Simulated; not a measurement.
**LaCuIr4: a trial structure relaxed**

The task: take a trial cell of LaCuIr4 to zero force and stress.

Method: DFT PBE, scalar-relativistic, plane waves, PAW.

## Step 1: The system as given

The structure is cubic, space group F-43m (No. 216). The conventional cell has a = 7.597 Å, b = 7.597 Å, c = 7.597 Å, α = 90.00°, β = 90.00°, γ = 90.00°. Around La (site symmetry -43m) lie 12 Ir at 3.15 Å and 4 Cu at 3.29 Å. Cu (site symmetry -43m) has 12 Ir at 3.15 Å and 4 La at 3.29 Å in its first shell of neighbours. Ir (site symmetry 3m) is surrounded by 6 Ir at 2.67 to 2.70 Å and 3 Cu at 3.15 Å and 3 La at 3.15 Å.

Structure file:

```xyz
6
Lattice="0.0000 3.7987 3.7987 3.7987 0.0000 3.7987 3.7987 3.7987 0.0000" Properties=species:S:1:pos:R:3 pbc="T T T"
La    0.0000    0.0000    0.0000
Cu    1.8994    1.8994    1.8994
Ir    2.8549    4.7425    2.8549
Ir    2.8549    2.8549    4.7425
Ir    4.7425    4.7425    4.7425
Ir    4.7425    2.8549    2.8549
```

The cell is invented: species swapped into a database cell of YMnNi4 (F-43m, No. 216), with La on the Y sites, Cu on the Mn sites and Ir on the Ni sites. Its size is a rough estimate.

## Step 2: A first look at the guess

Input file input.yaml:

```yaml
crystal:
  lattice:
    - [0.0, 3.79871696, 3.79871696]
    - [3.79871696, 0.0, 3.79871696]
    - [3.79871696, 3.79871696, 0.0]
  atoms:
    - { symbol: La, position: [0.0, 0.0, 0.0] }
    - { symbol: Cu, position: [0.25, 0.25, 0.25] }
    - { symbol: Ir, position: [0.62422433, 0.127327, 0.62422433] }
    - { symbol: Ir, position: [0.62422433, 0.62422433, 0.127327] }
    - { symbol: Ir, position: [0.62422433, 0.62422433, 0.62422433] }
    - { symbol: Ir, position: [0.127327, 0.62422433, 0.62422433] }
basis:
  ecutwfc: 420
kpoints:
  mp_grid: { grid: [4, 4, 4] }
hamiltonian:
  xc: pbe
scf:
  occupations: { method: gaussian, width: 0.1 }
  lower_state_search: "off"
output:
  forces: true
  stress: true
  eigenvalues: true
```

On the command line:

```bash
> dft run input.yaml --threads 1 --pin off --max-ram 2560MiB --backend cpu --events-out ev --progress --plain --runs-dir out
```

The log of the run, cut to the lines that bear on the results:

```text
[...]
SCF converged after 8 iterations
Free energy (F): -60617.100875 eV
[...]
E sigma→0 (E₀):  -60617.082889 eV
Entropy (-TS):   -0.035972 eV (-5.995 meV/atom)
Fermi energy:    17.652935 eV
[...]
--- Forces (eV/Å), atoms counted from 1 ---
  atom   1  La    -0.00000000     0.00000000     0.00000000
  atom   2  Cu     0.00000000     0.00000000     0.00000000
  atom   3  Ir    -0.09565503     0.09565503    -0.09565503
  atom   4  Ir    -0.09565503    -0.09565503     0.09565503
  atom   5  Ir     0.09565503     0.09565503     0.09565503
  atom   6  Ir     0.09565503    -0.09565503    -0.09565503
[...]
--- Stress (GPa, compression-positive) ---
       -4.644922       0.000000       0.000000
        0.000000      -4.644922      -0.000000
        0.000000      -0.000000      -4.644922
  P = ⅓ Tr σ = -4.6449 GPa (-46.449 kbar)
--- Band table (eV; the first three rows and the last of 8) ---
[...]
```

Run time: 2.5 s. Hardware: 1 thread of Intel Xeon 6975P-C (Granite Rapids), shared host; peak memory 0.44 GiB.

From the probe: pressure -4.6 GPa, largest force 0.17 eV/Å, gap on this mesh none (metal). A cheap, loose relaxation comes first.

(Part 1 of 3 ends here.)
